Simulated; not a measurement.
# Fe2Pt: energy landscapes, part 3 of 4

The task, for Fe2Pt: relax the cell and disturb the structure and relax it again.

DFT PBE, scalar-relativistic, plane waves, PAW.

## (5) Zero of the scan

Input file input.yaml:

```yaml
crystal:
  lattice:
    - [2.7594431263, 0.0, 0.0]
    - [-1.3797215632, 2.3897478477, 0.0]
    - [0.0, 0.0, 6.1910165817]
  atoms:
    - { symbol: Fe, position: [0.3333333333, 0.6666666667, 0.6505387841], spin: 3.08 }
    - { symbol: Fe, position: [0.6666666667, 0.3333333333, 0.3494612159], spin: 3.08 }
    - { symbol: Pt, position: [0.0, 0.0, 0.0], spin: 0.35 }
basis:
  ecutwfc: 420
kpoints:
  mp_grid: { grid: [12, 12, 6] }
hamiltonian:
  xc: pbe
scf:
  occupations: { method: gaussian, width: 0.15 }
output:
  forces: true
  stress: true
  eigenvalues: true
  populations: true
  write_density: true
  write_potential: true
  elf: true
  volumetric_format: npy
magnetization:
  spin_polarized: true
```

The run is started by

```bash
$ dft run input.yaml --threads 1 --pin off --max-ram 2560MiB --backend cpu --events-out ev --progress --plain --runs-dir out
```

What it wrote:

```text
Warning: RAYON_NUM_THREADS=1 ignored (pool sized by the plan → 1); use --threads N
Engine: dft, x86_64-unknown-linux-gnu
Pseudopotentials: kind: paw
Pseudopotential: Fe, paw, valence charge 16, recommended cutoff 420 eV (normal), Fe.paw
Pseudopotential: Pt, paw, valence charge 18, recommended cutoff 420 eV (normal), Pt.paw
Functional definition: PBE
  parameter kappa = 0.804
  parameter beta = 0.06672455060314922
  exchange = pbe_x(kappa = kappa, mu = beta*pi^2/3)
  correlation = pbe_c(beta = beta)
Crystal: 3 atoms, lattice volume = 40.826 Å³
Basis set: ecut = 420 eV, 795 PW (Γ), exchange–correlation on 40×40×90 points (8 copies of the dense FFT grid, shifted against one another)
Bands: 34, of which v1, the nominal top of the filled ones, is band 25 counted from 1 (24 counted from 0)
Symmetry: 12 space group operations
Space group: P-3m1 (ITA 164), of the structure as read, at distance tolerance 3.4e-5 Å
Magnetic group: BNS 164.85 (UNI 1315), of the structure as read, at distance tolerance 3.4e-5 Å
k-points: 100 of 864
Non-local potential: Fe, projectors of the file, l = 0: 3, l = 1: 2, l = 2: 3, l = 3: 1
Non-local potential: Pt, projectors of the file, l = 0: 3, l = 1: 2, l = 2: 2, l = 3: 1
PAW form: soft (Blöchl's): semilocal exchange-correlation on the pseudo side does not see the compensation charge
PAW one-centre angular grid: Fe, 590 points (default); XC on 64 Gauss nodes
PAW one-centre angular grid: Pt, 590 points (default); XC on 64 Gauss nodes
Initial density: superposition of atomic densities (chi_scale 0.1, normalization cell)
Starting moments: Σ|m| = 6.51 μB on 3 of 3 sites
Initial wavefunctions: pseudopotential atomic-orbital guess
Functional: x = pbe(κ = 0.804, μ = 0.2195149727645171), c = pbe(β = 0.06672455060314922)
SCF iter   1: F=—  HF=-21483.567574 eV  |F-HF|=—  |Δ(HF+E_count)|=         —  Δρ=5.31e-2 (↑4.17e-2 ↓5.31e-2)  dr2=6.89e0  dr2_m=9.49e-2  M=5.785 μB ∫|m|=5.867 μB  β_m=0.30  ethr=3.10e-3  ⟨swp⟩=5.0  Hψ=22431  notcnv=0
Mixer restart at iter 1: flushing history
preconditioner: auto → Kerker (q_TF=auto, 2.822 Å⁻¹)  [metal: Δε(μ)=0.003 eV  Ē_g=8.454 eV  σ=0.150 eV  W_gap=0.01  n_scr=22 (ndim 8)  ℏωp=29.6 eV  f_vac=0.000  D(μ)=4.06/eV (n_scr^D=50)]
spin=Collinear: Kerker preconditioning applied to the charge; magnetization (m = ρ↑ − ρ↓) channel mixes plain (no charge-response kernel on spin).
SCF iter   2: F=—  HF=-21483.611843 eV  |F-HF|=—  |Δ(HF+E_count)|=   4.43e-2  Δρ=3.80e-2 (↑2.88e-2 ↓3.80e-2)  dr2=4.91e0  dr2_m=6.13e-2  M=5.776 μB ∫|m|=5.889 μB  β_m=0.63  ethr=3.10e-3  ⟨swp⟩=2.0  Hψ=9506  notcnv=0  defer=487
SCF iter   3: F=—  HF=-21484.113034 eV  |F-HF|=—  |Δ(HF+E_count)|=   5.01e-1  Δρ=1.74e-2 (↑1.74e-2 ↓1.50e-2)  dr2=6.42e-1  dr2_m=4.67e-3  M=5.756 μB ∫|m|=5.956 μB  β_m=0.59  ethr=3.10e-3  ⟨swp⟩=3.0  Hψ=12876  notcnv=0  defer=490
SCF iter   4: F=—  HF=-21483.976415 eV  |F-HF|=—  |Δ(HF+E_count)|=   1.37e-1  Δρ=1.05e-2 (↑1.05e-2 ↓6.24e-3)  dr2=2.14e-1  dr2_m=5.98e-3  M=5.819 μB ∫|m|=6.042 μB  β_m=0.67  ethr=1.28e-3  ⟨swp⟩=2.2  Hψ=11035  notcnv=0  defer=497
SCF iter   5: F=—  HF=-21484.007627 eV  |F-HF|=—  |Δ(HF+E_count)|=   3.12e-2  Δρ=5.72e-3 (↑4.21e-3 ↓5.72e-3)  dr2=1.92e-2  dr2_m=5.43e-3  M=5.907 μB ∫|m|=6.130 μB  β_m=0.84  ethr=4.29e-4  ⟨swp⟩=2.0  Hψ=8472  notcnv=0  defer=497
SCF iter   6: F=—  HF=-21484.025282 eV  |F-HF|=—  |Δ(HF+E_count)|=   1.77e-2  Δρ=3.02e-3 (↑2.18e-3 ↓3.02e-3)  dr2=1.21e-2  dr2_m=1.61e-4  M=5.929 μB ∫|m|=6.161 μB  β_m=0.78  ethr=3.84e-5  ⟨swp⟩=2.1  Hψ=11367  notcnv=0  defer=497
SCF iter   7: F=—  HF=-21484.023771 eV  |F-HF|=—  |Δ(HF+E_count)|=   1.51e-3  Δρ=9.92e-4 (↑6.82e-4 ↓9.92e-4)  dr2=1.31e-3  dr2_m=2.03e-5  M=5.938 μB ∫|m|=6.170 μB  β_m=0.89  ethr=2.41e-5  ⟨swp⟩=1.0  Hψ=8199  notcnv=0  defer=491
SCF iter   8: F=—  HF=-21484.023607 eV  |F-HF|=—  |Δ(HF+E_count)|=   1.64e-4  Δρ=8.54e-5 (↑8.54e-5 ↓7.36e-5)  dr2=2.15e-5  dr2_m=9.38e-8  M=5.941 μB ∫|m|=6.173 μB  β_m=0.94  ethr=2.63e-6  ⟨swp⟩=2.2  Hψ=8311  notcnv=0  defer=491
SCF iter   9: F=—  HF=-21484.023604 eV  |F-HF|=—  |Δ(HF+E_count)|=   3.19e-6  Δρ=4.08e-5 (↑3.34e-5 ↓4.08e-5)  dr2=1.82e-6  dr2_m=2.93e-8  M=5.942 μB ∫|m|=6.174 μB  β_m=0.97  ethr=4.29e-8  ⟨swp⟩=2.3  Hψ=10174  notcnv=0  defer=491
SCF iter  10: F=—  HF=-21484.023604 eV  |F-HF|=—  |Δ(HF+E_count)|=   3.99e-8  Δρ=9.00e-6 (↑9.00e-6 ↓7.36e-6)  dr2=1.53e-7  dr2_m=7.95e-9  M=5.942 μB ∫|m|=6.174 μB  β_m=0.99  ethr=3.64e-9  ⟨swp⟩=2.0  Hψ=8134  notcnv=0  defer=491
SCF iter  11: F=—  HF=-21484.023604 eV  |F-HF|=—  |Δ(HF+E_count)|=   6.45e-9  Δρ=2.32e-6 (↑1.79e-6 ↓2.32e-6)  dr2=8.06e-9  dr2_m=2.11e-10  M=5.942 μB ∫|m|=6.174 μB  β_m=0.99  ethr=3.06e-10  ⟨swp⟩=2.1  Hψ=8990  notcnv=0  defer=491
SCF iter  12: F=-21484.023604 eV  HF=-21484.023604 eV  |F-HF|=2.82e-8  |Δ(HF+E_count)|=  6.44e-10  Δρ=3.92e-6 (↑2.13e-6 ↓3.92e-6)  dr2=2.94e-8  dr2_m=5.78e-10  M=5.942 μB ∫|m|=6.174 μB  ethr=1.61e-11  ⟨swp⟩=9.8  Hψ=39002  notcnv=0
SCF 1 converged in 12 iterations: F = -21484.023604 eV  dr2 = 2.94e-8
the search or the solves at the SCF's close seem to have found levels that the self-consistency loop had missed (the run counts 1). By its estimate they hold under 1e-12 electrons; where the run keeps them, the occupations were computed again with them
SCF converged after 12 iterations
Magnetization: 5.9418 μB (27.9709 up, 22.0291 down)
Absolute magnetization: 6.1744 μB (∫|ρ↑−ρ↓|, with the PAW one-centre terms)
Spin contamination: 0.1319 ħ² per cell (⟨S²⟩ above its minimum at these occupations)
Per-site moments (μB) at R_I (Å): [(2.8135683101465805, 1.0114734504640688), (2.81356831014658, 1.0114734504640688), (0.3298256587542095, 1.108312737418514)]
Free energy (F): -21484.023604 eV
Harris-Foulkes:  -21484.023604 eV  (|F-HF|=2.82e-8)
Internal energy: -21483.986134 eV  (E = F + TS)
E sigma→0 (E₀):  -21484.004869 eV
Entropy (-TS):   -0.037470 eV (-12.490 meV/atom)
Fermi energy:    19.060639 eV
--- Per-component energies (eV) ---
  E_band       = -625.514115
  E_kinetic    = 1331.892891
  E_local      = -5937.420109  (includes V_loc(G=0)·N_el)
  E_nonlocal   = 643.677229
  E_hartree    = 2416.006431
  E_xc         = -495.504499
  E_vxc        = -603.644277  (∫ρ·V_xc dr)
  E_paw        = -12190.335574  (= ΣΔE_a)
  E_vpaw       = -892.039123  (= ΣTr[D̂ρ^β])
  E_aug_tail   = 0.002149  (compensation charges beyond the density's cutoff)
  E_ewald      = -7252.304652
  E_smearing   = -0.037470  (= −TS)
  E_closure    = -0.000000  (closes the sum)
  Σ components = -21484.023604   (vs F -21484.023604, Δ=0.00e0)
--- Forces (eV/Å), atoms counted from 1 ---
  atom   1  Fe    -0.00000000    -0.00000000     0.04340878
  atom   2  Fe     0.00000000     0.00000000    -0.04340878
  atom   3  Pt     0.00000000    -0.00000000     0.00000000
  max |Σ_I F_I| component: 9.25e-18 eV/Å
--- Stress (GPa, compression-positive) ---
        0.301558      -0.000000      -0.000000
        0.000000       0.301558      -0.000000
       -0.000000      -0.000000       0.310735
  P = ⅓ Tr σ = 0.3046 GPa (3.046 kbar)
--- Band table (eV; the first three rows and the last of 200) ---
  k-point 0 ↑: bands = ["-79.6969", "-69.6024", "-69.5508", "-35.7689", "-35.5632", "-35.5632", "-35.5551", "-35.5081", "-35.5081", "-33.9286", "-33.7520", "-33.7520", "9.6583", "12.2639", "13.8410", "15.2037", "15.2037", "16.0002", "16.0002", "16.0175", "16.1122", "16.1122", "16.4014", "17.0385", "17.2256", "17.2256", "17.8664", "17.8664", "17.8747", "17.8747", "29.9759", "30.6833", "34.2625", "37.4991"]
  k-point 1 ↑: bands = ["-79.6969", "-69.6024", "-69.5508", "-35.7709", "-35.5633", "-35.5633", "-35.5527", "-35.5081", "-35.5081", "-33.9290", "-33.7520", "-33.7520", "9.7534", "12.1737", "13.6296", "15.2062", "15.2062", "15.6457", "15.9865", "15.9865", "16.1867", "16.1867", "16.5304", "17.1912", "17.1912", "17.4990", "17.4990", "17.7270", "18.2189", "18.2189", "28.1491", "32.5552", "34.2363", "37.1700"]
  k-point 2 ↑: bands = ["-79.6969", "-69.6024", "-69.5508", "-35.7749", "-35.5634", "-35.5634", "-35.5480", "-35.5080", "-35.5080", "-33.9298", "-33.7520", "-33.7520", "9.9883", "11.9049", "13.2880", "15.2078", "15.2078", "15.4840", "16.0323", "16.0323", "16.2771", "16.2771", "16.4906", "17.1073", "17.1073", "17.2109", "17.2109", "18.4648", "18.4648", "18.8866", "26.3751", "34.1416", "34.4750", "37.2486"]
  k-point 99 ↓: bands = ["-79.4668", "-66.2722", "-66.2722", "-33.7879", "-33.7879", "-33.6167", "-32.5081", "-32.5081", "-32.4641", "-32.3583", "-32.3285", "-32.3285", "14.5387", "14.5387", "14.9608", "14.9608", "15.2342", "16.8911", "17.3581", "17.3581", "17.8778", "19.3840", "19.3840", "19.9742", "20.4898", "20.8435", "20.8435", "23.9501", "24.4058", "24.4774", "24.4774", "26.1348", "26.1348", "31.5134"]
--- Löwdin populations: 3 sites ---
  site symbol       q [e]    m [muB]
     0     Fe     15.6864     2.8739
     1     Fe     15.6864     2.8739
     2     Pt     18.0216     0.3411
  spilling = 0.012111 (of n_electrons = 50.000000)
```

Run time: 48 s. Hardware: 1 thread of Intel Xeon Platinum 8259CL at 2.50GHz (Skylake/Cascade Lake), shared host; peak memory 0.57 GiB.

Per atom:

| atom | moment in the atom's sphere (μB) | Löwdin electrons |
| --- | --- | --- |
| Fe1 | 2.81 | 15.69 |
| Fe2 | 2.81 | 15.69 |
| Pt3 | 0.33 | 18.02 |

The Löwdin counts miss 0.61 of the 50 electrons, which the atomic orbitals do not span, so they are no charges.

Density in a lattice plane of the grid's cell (edges 2.76 and 6.19 Å, at 0.000 of the third edge), which holds Pt.

Values in e/Å³, 12 rows by 6 columns:
```
 6.53  3.72  0.73  0.31  0.73  3.72
 0.76  0.55  0.30  0.22  0.30  0.54
 0.25  0.25  0.29  0.34  0.29  0.25
 0.19  0.23  0.49  0.94  0.49  0.24
 0.18  0.22  0.40  0.64  0.41  0.22
 0.17  0.20  0.30  0.38  0.30  0.20
 0.18  0.22  0.41  0.64  0.40  0.22
 0.19  0.24  0.49  0.94  0.49  0.23
 0.25  0.25  0.29  0.34  0.29  0.25
 0.76  0.54  0.30  0.22  0.30  0.55
 6.53  3.72  0.73  0.31  0.73  3.72
11.98  7.61  1.34  0.39  1.34  7.61
```
Columns run along the first of these edges and rows up along the second, over one cell in 6 and 12 even steps from the bottom left corner. Atoms in the plane (fractional): Pt at (0.00, 0.00).

ELF in the same plane.

Values, 12 rows by 6 columns:
```
0.62 0.56 0.31 0.28 0.31 0.56
0.32 0.32 0.29 0.23 0.29 0.32
0.36 0.31 0.16 0.11 0.16 0.31
0.30 0.21 0.16 0.22 0.16 0.21
0.30 0.24 0.17 0.22 0.17 0.24
0.37 0.34 0.29 0.26 0.29 0.34
0.30 0.24 0.17 0.22 0.17 0.24
0.30 0.21 0.16 0.22 0.16 0.21
0.36 0.31 0.16 0.11 0.16 0.31
0.32 0.32 0.29 0.23 0.29 0.32
0.62 0.56 0.31 0.28 0.31 0.56
0.66 0.66 0.36 0.30 0.36 0.66
```
Columns run along the first of these edges and rows up along the second, over one cell in 6 and 12 even steps from the bottom left corner. Atoms in the plane (fractional): Pt at (0.00, 0.00).

Both are smooth fields of the valence electrons: close to the nuclei they are not physical.

Spin density (up less down) in a lattice plane of the grid's cell (edges 2.76 and 6.19 Å, at 0.000 of the third edge), which holds Pt.

Ten even steps from ' ' (-0.03 e/Å³) to '@' (0.24 e/Å³):
```
##**==::..  ..::==**
##++--....  ....--++
::::..  ......  ..::
      ..........    
      ::--==--::    
    ..--**%%**--..  
  ..::==##@@##==::..
    ..--==++==--..  
      ....::....    
        ......      
      ....::....    
    ..--==++==--..  
  ..::==##@@##==::..
    ..--**%%**--..  
      ::--==--::    
      ..........    
::::..  ......  ..::
##++--....  ....--++
##**==::..  ..::==**
**++++--......--++++
```
Columns run along the first of these edges and rows up along the second, over one cell in 10 and 20 even steps from the bottom left corner. Atoms in the plane (fractional): Pt at (0.00, 0.00).

Outside the cores ELF peaks at 0.46 between the atoms, 1.4 Å from Fe.

Reference values: F = -21484.0236 eV; pressure 0.30 GPa; largest force 0.043 eV/Å; gap on the mesh none (metal).

## (6) Breaking the symmetry

All atoms moved at random, sigma 0.15 Å a component, cell strained at random, sigma 0.1. Displacements in the unstrained cell, with the mean shift removed:

| atom | ux (Å) | uy (Å) | uz (Å) |
| --- | --- | --- | --- |
| Fe1 | -0.183 | 0.045 | 0.033 |
| Fe2 | 0.144 | -0.213 | 0.190 |
| Pt3 | 0.039 | 0.168 | -0.223 |

Strain (xx, yy, zz, yz, xz, xy; engineering shear): (0.2423, -0.1608, -0.1009, 0.1160, -0.0112, 0.2271).

## (7) Single point of the disturbed structure

Input file input.yaml:

```yaml
crystal:
  lattice:
    - [3.4279349643, 0.3133576968, -0.015414124]
    - [-1.4425917563, 1.8487143355, 0.1463359851]
    - [-0.0345827376, 0.3591399663, 5.5662854174]
  atoms:
    - { symbol: Fe, position: [0.2764728366, 0.685652711, 0.6559447796], spin: 3.08 }
    - { symbol: Fe, position: [0.6744134281, 0.244240944, 0.3801475994], spin: 3.08 }
    - { symbol: Pt, position: [0.0491137352, 0.070106345, -0.036092379], spin: 0.35 }
basis:
  ecutwfc: 420
kpoints:
  mp_grid: { grid: [12, 12, 6] }
hamiltonian:
  xc: pbe
scf:
  occupations: { method: gaussian, width: 0.15 }
output:
  forces: true
  stress: true
  eigenvalues: true
  populations: true
magnetization:
  spin_polarized: true
```

The run is started by

```bash
$ dft run input.yaml --threads 1 --pin off --max-ram 2560MiB --backend cpu --events-out ev --progress --plain --runs-dir out
```

What it wrote:

```text
Warning: RAYON_NUM_THREADS=1 ignored (pool sized by the plan → 1); use --threads N
Engine: dft, x86_64-unknown-linux-gnu
Pseudopotentials: kind: paw
Pseudopotential: Fe, paw, valence charge 16, recommended cutoff 420 eV (normal), Fe.paw
Pseudopotential: Pt, paw, valence charge 18, recommended cutoff 420 eV (normal), Pt.paw
Functional definition: PBE
  parameter kappa = 0.804
  parameter beta = 0.06672455060314922
  exchange = pbe_x(kappa = kappa, mu = beta*pi^2/3)
  correlation = pbe_c(beta = beta)
Crystal: 3 atoms, lattice volume = 37.617 Å³
Basis set: ecut = 420 eV, 727 PW (Γ), exchange–correlation on 48×32×80 points (8 copies of the dense FFT grid, shifted against one another)
Bands: 34, of which v1, the nominal top of the filled ones, is band 25 counted from 1 (24 counted from 0)
Symmetry: 1 space group operations
Space group: P1 (ITA 1), of the structure as read, at distance tolerance 3.4e-5 Å
Magnetic group: BNS 1.1 (UNI 1), of the structure as read, at distance tolerance 3.4e-5 Å
k-points: 436 of 864 (time reversal used)
Non-local potential: Fe, projectors of the file, l = 0: 3, l = 1: 2, l = 2: 3, l = 3: 1
Non-local potential: Pt, projectors of the file, l = 0: 3, l = 1: 2, l = 2: 2, l = 3: 1
PAW form: soft (Blöchl's): semilocal exchange-correlation on the pseudo side does not see the compensation charge
PAW one-centre angular grid: Fe, 590 points (default); XC on 64 Gauss nodes
PAW one-centre angular grid: Pt, 590 points (default); XC on 64 Gauss nodes
Initial density: superposition of atomic densities (chi_scale 0.1, normalization cell)
Starting moments: Σ|m| = 6.51 μB on 3 of 3 sites
Initial wavefunctions: pseudopotential atomic-orbital guess
Functional: x = pbe(κ = 0.804, μ = 0.2195149727645171), c = pbe(β = 0.06672455060314922)
SCF iter   1: F=—  HF=-21477.645940 eV  |F-HF|=—  |Δ(HF+E_count)|=         —  Δρ=1.71e-1 (↑1.71e-1 ↓1.26e-1)  dr2=7.10e0  dr2_m=6.78e0  M=2.697 μB ∫|m|=2.823 μB  β_m=0.30  ethr=3.10e-3  ⟨swp⟩=5.3  Hψ=102601  notcnv=0
Mixer restart at iter 1: flushing history
preconditioner: auto → Kerker (q_TF=auto, 2.861 Å⁻¹)  [metal: Δε(μ)=0.001 eV  Ē_g=9.047 eV  σ=0.150 eV  W_gap=0.00  n_scr=14 (ndim 8)  ℏωp=30.9 eV  f_vac=0.000  D(μ)=4.07/eV (n_scr^D=56)]
spin=Collinear: Kerker preconditioning applied to the charge; magnetization (m = ρ↑ − ρ↓) channel mixes plain (no charge-response kernel on spin).
SCF iter   2: F=—  HF=-21477.105658 eV  |F-HF|=—  |Δ(HF+E_count)|=   5.40e-1  Δρ=9.39e-2 (↑8.82e-2 ↓9.39e-2)  dr2=5.71e0  dr2_m=2.42e0  M=2.979 μB ∫|m|=3.119 μB  β_m=0.52  ethr=3.10e-3  ⟨swp⟩=2.0  Hψ=41638  notcnv=0  defer=2062
SCF iter   3: F=—  HF=-21479.045976 eV  |F-HF|=—  |Δ(HF+E_count)|=    1.94e0  Δρ=4.18e-2 (↑4.18e-2 ↓3.54e-2)  dr2=1.54e0  dr2_m=4.12e-1  M=2.816 μB ∫|m|=2.961 μB  β_m=0.59  ethr=3.10e-3  ⟨swp⟩=3.0  Hψ=51733  notcnv=0  defer=2062
SCF iter   4: F=—  HF=-21478.834390 eV  |F-HF|=—  |Δ(HF+E_count)|=   2.12e-1  Δρ=1.32e-2 (↑1.32e-2 ↓1.28e-2)  dr2=4.15e-1  dr2_m=1.16e-2  M=2.879 μB ∫|m|=3.017 μB  β_m=0.70  ethr=3.07e-3  ⟨swp⟩=2.1  Hψ=41857  notcnv=0  defer=2027
SCF iter   5: F=—  HF=-21478.850712 eV  |F-HF|=—  |Δ(HF+E_count)|=   1.63e-2  Δρ=1.18e-2 (↑1.18e-2 ↓9.77e-3)  dr2=1.34e-1  dr2_m=7.12e-4  M=2.799 μB ∫|m|=2.927 μB  β_m=0.72  ethr=8.30e-4  ⟨swp⟩=2.3  Hψ=48130  notcnv=0  defer=2027
SCF iter   6: F=—  HF=-21478.885085 eV  |F-HF|=—  |Δ(HF+E_count)|=   3.44e-2  Δρ=9.20e-3 (↑9.20e-3 ↓3.86e-3)  dr2=5.33e-2  dr2_m=3.23e-3  M=2.803 μB ∫|m|=2.928 μB  β_m=0.71  ethr=2.69e-4  ⟨swp⟩=2.3  Hψ=48145  notcnv=0  defer=2031
SCF iter   7: F=—  HF=-21478.884782 eV  |F-HF|=—  |Δ(HF+E_count)|=   3.03e-4  Δρ=1.89e-3 (↑1.89e-3 ↓1.61e-3)  dr2=5.81e-3  dr2_m=9.01e-5  M=2.875 μB ∫|m|=2.999 μB  β_m=0.72  ethr=1.07e-4  ⟨swp⟩=2.0  Hψ=44233  notcnv=0  defer=2030
SCF iter   8: F=—  HF=-21478.884887 eV  |F-HF|=—  |Δ(HF+E_count)|=   1.04e-4  Δρ=1.23e-3 (↑1.23e-3 ↓7.40e-4)  dr2=1.20e-3  dr2_m=1.43e-4  M=2.873 μB ∫|m|=2.997 μB  β_m=0.86  ethr=1.16e-5  ⟨swp⟩=1.2  Hψ=35509  notcnv=0  defer=2021
Error: SIGTERM received: cancelled by the caller after 8 completed SCF iterations
```

It took 98 s on 1 thread of Intel Xeon Platinum 8259CL at 2.50GHz (Skylake/Cascade Lake), shared host.

The run hit its time limit, so its numbers aren't used.

## (8) The disturbance

All Pt atoms moved 0.5 Å in one direction. Displacements in the unstrained cell, with the mean shift removed:

| atom | ux (Å) | uy (Å) | uz (Å) |
| --- | --- | --- | --- |
| Fe1 | 0.089 | -0.124 | 0.066 |
| Fe2 | 0.089 | -0.124 | 0.066 |
| Pt3 | -0.179 | 0.249 | -0.131 |

[end of part 3 of 4]
